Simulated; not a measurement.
**Al3Si2B: what a guessed cell relaxes into**

The task: take a trial cell of Al3Si2B to zero force and stress.

Computed with an electronic-structure code (DFT PBE, scalar-relativistic, plane waves, PAW, unless a step's input says otherwise).

1 further run of the same task is left out (it didn't finish).

**1. The system as given**

It takes space group R-3m (No. 166, trigonal). The conventional cell has a = 4.854 Å, b = 4.854 Å, c = 12.297 Å, α = 90.00°, β = 90.00°, γ = 120.00°. Al (site symmetry 2/m) has 4 Al at 2.43 Å and 2 B at 2.48 Å and 6 Si at 2.86 to 2.95 Å as nearest neighbours. Si (site symmetry 3m) is surrounded by 3 B at 2.85 Å and 9 Al at 2.86 to 2.95 Å and 4 Si at 3.00 to 3.02 Å. B (site symmetry -3m) has 6 Al at 2.48 Å as nearest neighbours.

Coordinates:

```xyz
6
Lattice="2.4268 1.4011 4.0991 -2.4268 1.4011 4.0991 0.0000 -2.8022 4.0991" Properties=species:S:1:pos:R:3 pbc="T T T"
Al    1.2134   -0.7006    4.0991
Al   -1.2134   -0.7006    4.0991
Al    0.0000    1.4011    4.0991
Si    0.0000    0.0000    1.5085
Si    0.0000    0.0000   10.7888
B     0.0000    0.0000    6.1487
```

Recipe of the guess: species swapped into a database cell of Er2Fe3Cu (R-3m, No. 166), with Si on the Er sites, Al on the Fe sites and B on the Cu sites. The dimensions are guesses.

**2. The guess as it stands, on a coarse mesh**

Contents of input.yaml:

```yaml
crystal:
  lattice:
    - [2.42680297, 1.40111535, 4.09910557]
    - [-2.42680297, 1.40111535, 4.09910557]
    - [0.0, -2.8022307, 4.09910557]
  atoms:
    - { symbol: Al, position: [0.5, 0.0, 0.5] }
    - { symbol: Al, position: [0.0, 0.5, 0.5] }
    - { symbol: Al, position: [0.5, 0.5, 0.0] }
    - { symbol: Si, position: [0.122673, 0.122673, 0.122673] }
    - { symbol: Si, position: [0.877327, 0.877327, 0.877327] }
    - { symbol: B, position: [0.5, 0.5, 0.5] }
basis:
  ecutwfc: 420
kpoints:
  mp_grid: { grid: [6, 6, 6] }
hamiltonian:
  xc: pbe
scf:
  occupations: { method: gaussian, width: 0.1 }
  lower_state_search: "off"
output:
  forces: true
  stress: true
  eigenvalues: true
```

Run with:

```console
dft run input.yaml --threads 1 --pin off --max-ram 2560MiB --backend cpu --events-out ev --progress --plain --runs-dir out
```

Standard output, shortened:

```text
Warning: RAYON_NUM_THREADS=1 ignored (pool sized by the plan → 1); use --threads N
[...]
Pseudopotentials: kind: paw
Pseudopotential: Al, paw, valence charge 3, recommended cutoff 420 eV (normal), Al.paw
Pseudopotential: Si, paw, valence charge 4, recommended cutoff 420 eV (normal), Si.paw
Pseudopotential: B, paw, valence charge 3, recommended cutoff 420 eV (normal), B.paw
Functional definition: PBE
[...]
Crystal: 6 atoms, lattice volume = 83.627 Å³
Basis set: ecut = 420 eV, 1651 PW (Γ), exchange–correlation on 72×72×72 points (8 copies of the dense FFT grid, shifted against one another)
Bands: 16, of which v1, the nominal top of the filled ones, is band 10 counted from 1 (9 counted from 0)
Symmetry: 12 space group operations
Space group: R-3m (ITA 166), of the structure as read, at distance tolerance 4.4e-5 Å
k-points: 32 of 216
[...]
SCF iter   1: F=—  HF=-3035.616981 eV  |F-HF|=—  |Δ(HF+E_count)|=         —  Δρ=2.64e-3  dr2=8.78e-3  ethr=1.77e-3  ⟨swp⟩=6.2  Hψ=3181  notcnv=0
[...]
SCF iter   6: F=-3035.615704 eV  HF=-3035.615704 eV  |F-HF|=9.55e-10  |Δ(HF+E_count)|=   1.84e-8  Δρ=2.58e-6  dr2=4.48e-9  ethr=5.00e-10  ⟨swp⟩=7.0  Hψ=2378  notcnv=0
[...]
SCF converged after 6 iterations
Free energy (F): -3035.615704 eV
[...]
E sigma→0 (E₀):  -3035.609785 eV
Entropy (-TS):   -0.011836 eV (-1.973 meV/atom)
Fermi energy:    9.260901 eV
[...]
--- Forces (eV/Å), atoms counted from 1 ---
  atom   1  Al    -0.00000000    -0.00000000     0.00000000
  atom   2  Al    -0.00000000     0.00000000     0.00000000
  atom   3  Al    -0.00000000    -0.00000000     0.00000000
  atom   4  Si     0.00000000     0.00000000     0.11347893
  atom   5  Si    -0.00000000    -0.00000000    -0.11347893
  atom   6  B      0.00000000     0.00000000     0.00000000
[...]
--- Stress (GPa, compression-positive) ---
       13.349823       0.000000      -0.000000
        0.000000      13.349823      -0.000000
       -0.000000      -0.000000     -11.772192
  P = ⅓ Tr σ = 4.9758 GPa (49.758 kbar)
--- Band table (eV; the first three rows and the last of 32) ---
  k-point 0: bands = ["-3.6563", "3.5634", "4.0664", "5.0166", "5.0508", "5.1461", "5.1461", "6.2362", "6.3171", "6.3171", "7.4486", "8.3245", "8.3245", "9.0022", "9.0022", "14.8679"]
[...]
```

Run time: 2.4 s. Hardware: 1 thread of Arm Neoverse V2, shared host; peak memory 0.34 GiB.

From the probe: pressure 5.0 GPa, largest force 0.11 eV/Å, gap on this mesh none (metal). A guess like this is first relaxed loosely on the coarse mesh.

**3. A loose first relaxation**

input.yaml, as its differences from that of step 2:

```diff
@@ -25 +25,6 @@
   eigenvalues: true
+relax:
+  adjacent_minimum: "off"
+  f_tol: 0.04
+  max_steps: 70
+  cell: { stress_tol: 0.4 }
```

Run with:

```console
dft run input.yaml --threads 1 --pin off --max-ram 2560MiB --backend cpu --events-out ev --progress --plain --runs-dir out
```

Standard output:

```text
Warning: RAYON_NUM_THREADS=1 ignored (pool sized by the plan → 1); use --threads N
Engine: dft, aarch64-unknown-linux-gnu
[... 5 set-up lines as earlier in the session ...]
  parameter kappa = 0.804
  parameter beta = 0.06672455060314922
  exchange = pbe_x(kappa = kappa, mu = beta*pi^2/3)
  correlation = pbe_c(beta = beta)
Crystal: 6 atoms, lattice volume = 83.627 Å³
Basis set: ecut = 420 eV, 1651 PW (Γ), exchange–correlation on 72×72×72 points (8 copies of the dense FFT grid, shifted against one another)
Bands: 16, of which v1, the nominal top of the filled ones, is band 10 counted from 1 (9 counted from 0)
[... 2 set-up lines as earlier in the session ...]
k-points: 32 of 216
Non-local potential: Al, projectors of the file, l = 0: 2, l = 1: 2, l = 2: 1
Non-local potential: Si, projectors of the file, l = 0: 2, l = 1: 2, l = 2: 2
Non-local potential: B, projectors of the file, l = 0: 2, l = 1: 2, l = 2: 1
PAW form: soft (Blöchl's): semilocal exchange-correlation on the pseudo side does not see the compensation charge
PAW one-centre angular grid: Al, 110 points (default); XC on 64 Gauss nodes
PAW one-centre angular grid: Si, 110 points (default); XC on 64 Gauss nodes
PAW one-centre angular grid: B, 110 points (default); XC on 64 Gauss nodes
Initial density: superposition of atomic densities (neutral atoms: chi_scale 0, normalization atom), corrected by the library's trained network
Initial wavefunctions: pseudopotential atomic-orbital guess
Functional: x = pbe(κ = 0.804, μ = 0.2195149727645171), c = pbe(β = 0.06672455060314922)
SCF iter   1: F=—  HF=-3035.616981 eV  |F-HF|=—  |Δ(HF+E_count)|=         —  Δρ=2.64e-3  dr2=8.78e-3  ethr=1.77e-3  ⟨swp⟩=6.2  Hψ=3181  notcnv=0
preconditioner: auto → Kerker (q_TF=auto, 2.150 Å⁻¹)  [metal: Δε(μ)=0.022 eV  Ē_g=7.479 eV  σ=0.100 eV  W_gap=0.12  n_scr=14 (ndim 8)  ℏωp=18.2 eV  f_vac=0.000  D(μ)=2.37/eV (n_scr^D=14)]
SCF iter   2: F=—  HF=-3035.616213 eV  |F-HF|=—  |Δ(HF+E_count)|=   7.68e-4  Δρ=1.55e-3  dr2=2.75e-3  ethr=4.39e-5  ⟨swp⟩=1.0  Hψ=768  notcnv=0
SCF iter   3: F=—  HF=-3035.615734 eV  |F-HF|=—  |Δ(HF+E_count)|=   4.79e-4  Δρ=1.72e-4  dr2=4.45e-5  ethr=1.38e-5  ⟨swp⟩=2.5  Hψ=787  notcnv=0
SCF iter   4: F=—  HF=-3035.615704 eV  |F-HF|=—  |Δ(HF+E_count)|=   3.03e-5  Δρ=4.93e-5  dr2=2.12e-6  ethr=2.22e-7  ⟨swp⟩=2.6  Hψ=803  notcnv=0
SCF iter   5: F=—  HF=-3035.615704 eV  |F-HF|=—  |Δ(HF+E_count)|=   3.52e-7  Δρ=1.45e-5  dr2=1.97e-7  ethr=1.06e-8  ⟨swp⟩=2.6  Hψ=787  notcnv=0
SCF iter   6: F=-3035.615704 eV  HF=-3035.615704 eV  |F-HF|=9.55e-10  |Δ(HF+E_count)|=   1.84e-8  Δρ=2.58e-6  dr2=4.48e-9  ethr=5.00e-10  ⟨swp⟩=7.0  Hψ=2378  notcnv=0
SCF 1 converged in 6 iterations: F = -3035.615704 eV  dr2 = 4.48e-9
relax step   1: F+E_penalty+E_count = -3035.61570374 eV  Δ(F+E_penalty+E_count) = +0.000e0 eV  max|allowed force component| = 1.135e-1 eV/Å  Δτ_max = 0.0000 Å  P = +4.976 GPa  Ω = 83.627 Å³  (6 SCF iters, dr2 threshold 1.00e-7 eV, accepted)
Crystal: 6 atoms, lattice volume = 84.397 Å³
Initial density: handed on by an earlier stage of this run
Initial wavefunctions: those handed on with the density
iter 1 solved again at ethr=5.20e-4 eV; its pass at ethr=3.10e-3 eV (dr2=1.04e-1 eV) is discarded
SCF iter   1: F=—  HF=-3036.282482 eV  |F-HF|=—  |Δ(HF+E_count)|=         —  Δρ=7.84e-3  dr2=1.10e-1  ethr=5.20e-4  ⟨swp⟩=1.0  Hψ=3847  notcnv=0
preconditioner: auto → Kerker (q_TF=auto, 2.146 Å⁻¹)  [metal: Δε(μ)=0.066 eV  Ē_g=7.470 eV  σ=0.100 eV  W_gap=0.35  n_scr=14 (ndim 8)  ℏωp=18.1 eV  f_vac=0.000  D(μ)=2.95/eV (n_scr^D=14)]
SCF iter   2: F=—  HF=-3036.257968 eV  |F-HF|=—  |Δ(HF+E_count)|=   2.45e-2  Δρ=3.46e-3  dr2=1.78e-2  ethr=5.20e-4  ⟨swp⟩=1.9  Hψ=655  notcnv=0
SCF iter   3: F=—  HF=-3036.253233 eV  |F-HF|=—  |Δ(HF+E_count)|=   4.73e-3  Δρ=9.46e-4  dr2=9.97e-4  ethr=8.89e-5  ⟨swp⟩=2.5  Hψ=801  notcnv=0
SCF iter   4: F=—  HF=-3036.252949 eV  |F-HF|=—  |Δ(HF+E_count)|=   2.84e-4  Δρ=1.40e-4  dr2=1.47e-5  ethr=4.99e-6  ⟨swp⟩=2.5  Hψ=798  notcnv=0
SCF iter   5: F=—  HF=-3036.252956 eV  |F-HF|=—  |Δ(HF+E_count)|=   6.88e-6  Δρ=1.91e-5  dr2=3.20e-7  ethr=3.00e-9  ⟨swp⟩=4.3  Hψ=2753  notcnv=0
SCF iter   6: F=-3036.252955 eV  HF=-3036.252955 eV  |F-HF|=7.83e-10  |Δ(HF+E_count)|=   7.45e-8  Δρ=1.17e-6  dr2=1.59e-9  ethr=1.60e-9  ⟨swp⟩=2.0  Hψ=1765  notcnv=0
SCF 2 converged in 6 iterations: F = -3036.252955 eV  dr2 = 1.59e-9
relax step   2: F+E_penalty+E_count = -3036.25295545 eV  Δ(F+E_penalty+E_count) = -6.373e-1 eV  max|allowed force component| = 2.067e-2 eV/Å  Δτ_max = 0.0042 Å  P = +1.804 GPa  Ω = 84.397 Å³  energy of the carried Pulay correction = -3.214e-4 eV  (6 SCF iters, dr2 threshold 6.00e-7 eV, accepted)
Crystal: 6 atoms, lattice volume = 83.584 Å³
iter 1 solved again at ethr=3.74e-4 eV; its pass at ethr=3.10e-3 eV (dr2=7.48e-2 eV) is discarded
SCF iter   1: F=—  HF=-3036.781226 eV  |F-HF|=—  |Δ(HF+E_count)|=         —  Δρ=6.99e-3  dr2=8.13e-2  ethr=3.74e-4  ⟨swp⟩=1.0  Hψ=3890  notcnv=0
preconditioner: auto → Kerker (q_TF=auto, 2.150 Å⁻¹)  [metal: Δε(μ)=0.037 eV  Ē_g=7.568 eV  σ=0.100 eV  W_gap=0.20  n_scr=14 (ndim 8)  ℏωp=18.2 eV  f_vac=0.000  D(μ)=3.02/eV (n_scr^D=20)]
SCF iter   2: F=—  HF=-3036.763239 eV  |F-HF|=—  |Δ(HF+E_count)|=   1.80e-2  Δρ=2.88e-3  dr2=1.17e-2  ethr=3.74e-4  ⟨swp⟩=2.2  Hψ=735  notcnv=0
SCF iter   3: F=—  HF=-3036.760111 eV  |F-HF|=—  |Δ(HF+E_count)|=   3.13e-3  Δρ=8.94e-4  dr2=9.18e-4  ethr=5.83e-5  ⟨swp⟩=2.3  Hψ=805  notcnv=0
SCF iter   4: F=—  HF=-3036.759829 eV  |F-HF|=—  |Δ(HF+E_count)|=   2.82e-4  Δρ=1.08e-4  dr2=9.08e-6  ethr=4.59e-6  ⟨swp⟩=2.5  Hψ=810  notcnv=0
SCF iter   5: F=—  HF=-3036.759854 eV  |F-HF|=—  |Δ(HF+E_count)|=   2.44e-5  Δρ=1.68e-5  dr2=2.27e-7  ethr=3.00e-9  ⟨swp⟩=6.2  Hψ=2747  notcnv=0
SCF iter   6: F=-3036.759854 eV  HF=-3036.759854 eV  |F-HF|=6.83e-10  |Δ(HF+E_count)|=   6.18e-8  Δρ=9.98e-7  dr2=1.24e-9  ethr=1.13e-9  ⟨swp⟩=2.0  Hψ=1727  notcnv=0
SCF 3 converged in 6 iterations: F = -3036.759854 eV  dr2 = 1.24e-9
relax step   3: F+E_penalty+E_count = -3036.75985373 eV  Δ(F+E_penalty+E_count) = -5.069e-1 eV  max|allowed force component| = 1.627e-1 eV/Å  Δτ_max = 0.0091 Å  P = +1.192 GPa  Ω = 83.584 Å³  energy of the carried Pulay correction = +1.817e-5 eV  (6 SCF iters, dr2 threshold 6.00e-7 eV, accepted)
[... from here on, the SCF cycles and remarks between the steps are left out ...]
relax step   4: F+E_penalty+E_count = -3037.13955196 eV  Δ(F+E_penalty+E_count) = -3.797e-1 eV  max|allowed force component| = 1.742e-1 eV/Å  Δτ_max = 0.0426 Å  P = +2.250 GPa  Ω = 82.500 Å³  energy of the carried Pulay correction = +4.760e-4 eV  (6 SCF iters, dr2 threshold 6.00e-7 eV, accepted)
relax step   5: F+E_penalty+E_count = -3037.26323231 eV  Δ(F+E_penalty+E_count) = -1.237e-1 eV  max|allowed force component| = 1.619e0 eV/Å  Δτ_max = 0.1084 Å  P = +2.555 GPa  Ω = 83.610 Å³  energy of the carried Pulay correction = +7.410e-6 eV  (6 SCF iters, dr2 threshold 6.00e-7 eV, accepted)
relax step   6: F+E_penalty+E_count = -3037.36778730 eV  Δ(F+E_penalty+E_count) = -1.046e-1 eV  max|allowed force component| = 2.674e-1 eV/Å  Δτ_max = 0.0997 Å  P = +3.576 GPa  Ω = 83.223 Å³  energy of the carried Pulay correction = +1.699e-4 eV  (6 SCF iters, dr2 threshold 6.00e-7 eV, accepted)
relax step   7: F+E_penalty+E_count = -3037.41409875 eV  Δ(F+E_penalty+E_count) = -4.631e-2 eV  max|allowed force component| = 7.512e-2 eV/Å  Δτ_max = 0.0001 Å  P = +0.819 GPa  Ω = 86.320 Å³  energy of the carried Pulay correction = -1.111e-3 eV  (5 SCF iters, dr2 threshold 6.00e-7 eV, accepted)
relax step   8: F+E_penalty+E_count = -3037.49653201 eV  Δ(F+E_penalty+E_count) = -8.243e-2 eV  max|allowed force component| = 9.669e-1 eV/Å  Δτ_max = 0.0031 Å  P = +0.624 GPa  Ω = 89.540 Å³  energy of the carried Pulay correction = -2.395e-3 eV  (6 SCF iters, dr2 threshold 6.00e-7 eV, accepted)
relax step   9: F+E_penalty+E_count = -3037.49124375 eV  Δ(F+E_penalty+E_count) = +5.288e-3 eV  max|allowed force component| = 2.184e-2 eV/Å  Δτ_max = 0.0173 Å  P = -0.789 GPa  Ω = 89.009 Å³  energy of the carried Pulay correction = -2.186e-3 eV  (5 SCF iters, dr2 threshold 6.00e-7 eV, rejected (line search))
relax step  10: F+E_penalty+E_count = -3037.52790961 eV  Δ(F+E_penalty+E_count) = -3.138e-2 eV  max|allowed force component| = 1.470e-1 eV/Å  Δτ_max = 0.0368 Å  P = +0.254 GPa  Ω = 89.580 Å³  energy of the carried Pulay correction = -2.410e-3 eV  (6 SCF iters, accepted)
relax step  11: F+E_penalty+E_count = -3037.52895272 eV  Δ(F+E_penalty+E_count) = -1.043e-3 eV  max|allowed force component| = 1.603e-2 eV/Å  Δτ_max = 0.0036 Å  P = +0.044 GPa  Ω = 89.587 Å³  energy of the carried Pulay correction = -2.413e-3 eV  (4 SCF iters, dr2 threshold 6.00e-7 eV, accepted)
relax step  12: F+E_penalty+E_count = -3037.59550040 eV  Δ(F+E_penalty+E_count) = -6.655e-2 eV  max|allowed force component| = 1.510e-2 eV/Å  Δτ_max = 0.0000 Å  P = +0.576 GPa  Ω = 89.587 Å³  stress off target by 9.37e-1 GPa  SCF on the basis re-selected at this cell (its energy is not comparable with the rows above)  (5 SCF iters)
relax step  13: F+E_penalty+E_count = -3037.59907878 eV  Δ(F+E_penalty+E_count) = -3.578e-3 eV  max|allowed force component| = 3.755e-2 eV/Å  Δτ_max = 0.0057 Å  P = +0.128 GPa  Ω = 90.401 Å³  energy of the carried Pulay correction = -2.974e-4 eV  (4 SCF iters, dr2 threshold 6.00e-7 eV, accepted)
iter 1 solved again at ethr=4.52e-7 eV; its pass at ethr=3.10e-3 eV (dr2=9.04e-5 eV) is discarded
SCF iter   1: F=—  HF=-3037.599213 eV  |F-HF|=—  |Δ(HF+E_count)|=         —  Δρ=2.11e-5  dr2=3.27e-7  ethr=4.52e-7  ⟨swp⟩=3.1  Hψ=4801  notcnv=0
preconditioner: auto → Kerker (q_TF=auto, 2.122 Å⁻¹)  [metal: Δε(μ)=0.019 eV  Ē_g=7.390 eV  σ=0.100 eV  W_gap=0.11  n_scr=14 (ndim 8)  ℏωp=17.5 eV  f_vac=0.000  D(μ)=3.26/eV (n_scr^D=20)]
SCF iter   2: F=—  HF=-3037.599381 eV  |F-HF|=—  |Δ(HF+E_count)|=   1.68e-4  Δρ=1.25e-5  dr2=1.20e-7  ethr=1.63e-9  ⟨swp⟩=2.0  Hψ=834  notcnv=0
SCF iter   3: F=-3037.599381 eV  HF=-3037.599381 eV  |F-HF|=3.50e-10  |Δ(HF+E_count)|=   1.56e-8  Δρ=2.04e-6  dr2=3.45e-9  ethr=1.92e-11  ⟨swp⟩=3.9  Hψ=2510  notcnv=0
SCF 14 converged in 3 iterations: F = -3037.599381 eV  dr2 = 3.45e-9
relax step  14: F+E_penalty+E_count = -3037.59938054 eV  Δ(F+E_penalty+E_count) = -3.018e-4 eV  max|allowed force component| = 3.759e-2 eV/Å  Δτ_max = 0.0000 Å  P = +0.128 GPa  Ω = 90.401 Å³  stress off target by 2.12e-1 GPa  SCF on the basis re-selected at this cell (its energy is not comparable with the rows above)  (3 SCF iters)
basis re-selected at this cell: Δ(F+E_penalty+E_count) = -3.018e-4 eV, ΔP = -0.000 GPa vs the last step (what re-selecting the basis moved, of the pressure what is left beyond the Pulay correction that the steps carried, after the strain that the cell walked since its last selection, with what the two solves' SCF thresholds leave and, on support functions, any second-order correction that the steps lacked; it is no measure of the basis error at this ecutwfc). This SCF's stress stands 2.12e-1 GPa from its target on what of the cell is left free (relax.cell.stress_tol is 4.00e-1 GPa) and its largest allowed force component is 3.76e-2 eV/Å (relax.f_tol is 4.00e-2 eV/Å): within both
SCF converged after 3 iterations
Free energy (F): -3037.599381 eV
Harris-Foulkes:  -3037.599381 eV  (|F-HF|=3.50e-10)
Internal energy: -3037.583056 eV  (E = F + TS)
E sigma→0 (E₀):  -3037.591219 eV
Entropy (-TS):   -0.016324 eV (-2.721 meV/atom)
Fermi energy:    8.207694 eV
--- Per-component energies (eV) ---
  E_band       = 65.408269
  E_kinetic    = 194.637068
  E_local      = -21.493422  (includes V_loc(G=0)·N_el)
  E_nonlocal   = 94.999170
  E_hartree    = 16.595936
  E_xc         = -261.511374
  E_vxc        = -218.250715  (∫ρ·V_xc dr)
  E_paw        = -2505.176553  (= ΣΔE_a)
  E_vpaw       = -17.675562  (= ΣTr[D̂ρ^β])
  E_aug_tail   = 0.000006  (compensation charges beyond the density's cutoff)
  E_ewald      = -555.633887
  E_smearing   = -0.016324  (= −TS)
  E_closure    = -0.000000  (closes the sum)
  Σ components = -3037.599381   (vs F -3037.599381, Δ=0.00e0)
--- Forces (eV/Å), atoms counted from 1 ---
  atom   1  Al     0.00000000     0.00000000     0.00000000
  atom   2  Al     0.00000000     0.00000000    -0.00000000
  atom   3  Al     0.00000000     0.00000000     0.00000000
  atom   4  Si     0.00000000     0.00000000     0.03758715
  atom   5  Si    -0.00000000    -0.00000000    -0.03758715
  atom   6  B      0.00000000     0.00000000     0.00000000
  max |Σ_I F_I| component: 9.25e-18 eV/Å
--- Stress (GPa, compression-positive) ---
        0.211557      -0.000000      -0.000000
       -0.000000       0.211557      -0.000000
       -0.000000      -0.000000      -0.039072
  P = ⅓ Tr σ = 0.1280 GPa (1.280 kbar)
--- Band table (eV; the first three rows and the last of 32) ---
  k-point 0: bands = ["-4.1475", "0.9346", "1.5092", "3.7952", "3.7952", "4.5356", "4.5356", "5.5221", "5.8789", "8.5292", "8.5292", "9.8236", "9.8236", "9.9977", "9.9977", "10.5942"]
  k-point 1: bands = ["-3.9546", "0.2236", "1.6146", "3.4390", "3.8444", "4.6183", "4.8530", "6.1607", "6.2668", "7.4267", "8.3215", "9.2853", "9.3307", "9.7929", "10.8060", "11.5001"]
  k-point 2: bands = ["-3.3853", "-1.1340", "1.9496", "3.4489", "4.0205", "4.0912", "5.6639", "6.1534", "6.2398", "6.8456", "8.2120", "8.5588", "8.9141", "10.5410", "12.2664", "12.3183"]
  k-point 31: bands = ["-0.7239", "-0.4379", "0.2172", "0.4082", "2.7463", "2.7463", "3.0326", "3.0326", "7.8842", "11.2180", "11.5612", "11.5612", "12.6050", "12.6050", "13.2777", "13.2777"]
--- Relaxed structure (12 steps of the walk, 11 accepted, 2 SCFs on fresh bases) ---
  F+E_penalty+E_count = -3037.59938054 eV   max|allowed force component| = 3.759e-2 eV/Å   (the final SCF, on the basis selected at the relaxed cell)
  cell:  # Å, volume = 90.4013 Å³
    - [2.9325457294501827, 1.6931060663089503, 3.034551171227461]
    - [-2.9325457294501827, 1.6931060663089503, 3.034551171227461]
    - [1.4759766494209466e-32, -3.3862121326179007, 3.034551171227461]
  atoms:
    - { symbol: Al, position: [0.5, 0.0, 0.5] }
    - { symbol: Al, position: [0.0, 0.5, 0.5] }
    - { symbol: Al, position: [0.5, 0.5, 0.0] }
    - { symbol: Si, position: [0.12210445945008766, 0.12210445945008766, 0.12210445945008766] }
    - { symbol: Si, position: [0.8778955405499124, 0.8778955405499124, 0.8778955405499124] }
    - { symbol: B, position: [0.5, 0.5, 0.5] }
```

Run time: 38 s. Hardware: 1 thread of Arm Neoverse V2, shared host; peak memory 0.36 GiB.

Relaxation path:

| step | energy from step 1 (eV/cell) | largest force component (eV/Å) | pressure (GPa) | volume (Å³) |
| --- | --- | --- | --- | --- |
| 1 | 0.0000 | 0.1135 | 4.98 | 83.63 |
| 2 | -0.6373 | 0.0207 | 1.80 | 84.40 |
| 3 | -1.1442 | 0.1626 | 1.19 | 83.58 |
| 4 | -1.5238 | 0.1742 | 2.25 | 82.50 |
| 5 | -1.6475 | 1.6189 | 2.55 | 83.61 |
| 6 | -1.7521 | 0.2674 | 3.58 | 83.22 |
| 7 | -1.7984 | 0.0751 | 0.82 | 86.32 |
| 8 | -1.8808 | 0.9669 | 0.62 | 89.54 |
| 9 | -1.8755 | 0.0218 | -0.79 | 89.01 |
| 10 | -1.9122 | 0.1470 | 0.25 | 89.58 |
| 11 | -1.9132 | 0.0160 | 0.04 | 89.59 |
| 12 | -1.9798 | 0.0151 | 0.58 | 89.59 |
| 13 | -1.9834 | 0.0376 | 0.13 | 90.40 |
| 14 | -1.9837 | 0.0376 | 0.13 | 90.40 |

Step 1 is the start. Steps 12, 14 each repeat the geometry before them on a plane-wave basis chosen anew, so the energy can jump there without any move. Step 9 was tried and not accepted.

Lengths and angles in the start's conventional setting:

|  | before | after | change |
| --- | --- | --- | --- |
| a (Å) | 4.854 | 5.865 | +20.8 % |
| b (Å) | 4.854 | 5.865 | +20.8 % |
| c (Å) | 12.297 | 9.104 | -26.0 % |
| volume (Å³/atom) | 13.94 | 15.07 | +8.1 % |
| shortest distance (Å) | 2.427 | 2.223 | -8.4 % |
| space group (0.01 Å) | R-3m | R-3m | same |

The run keeps the 12 symmetry operations of the start, so it could not have lowered the symmetry.

(Continued in part 2 of 2.)
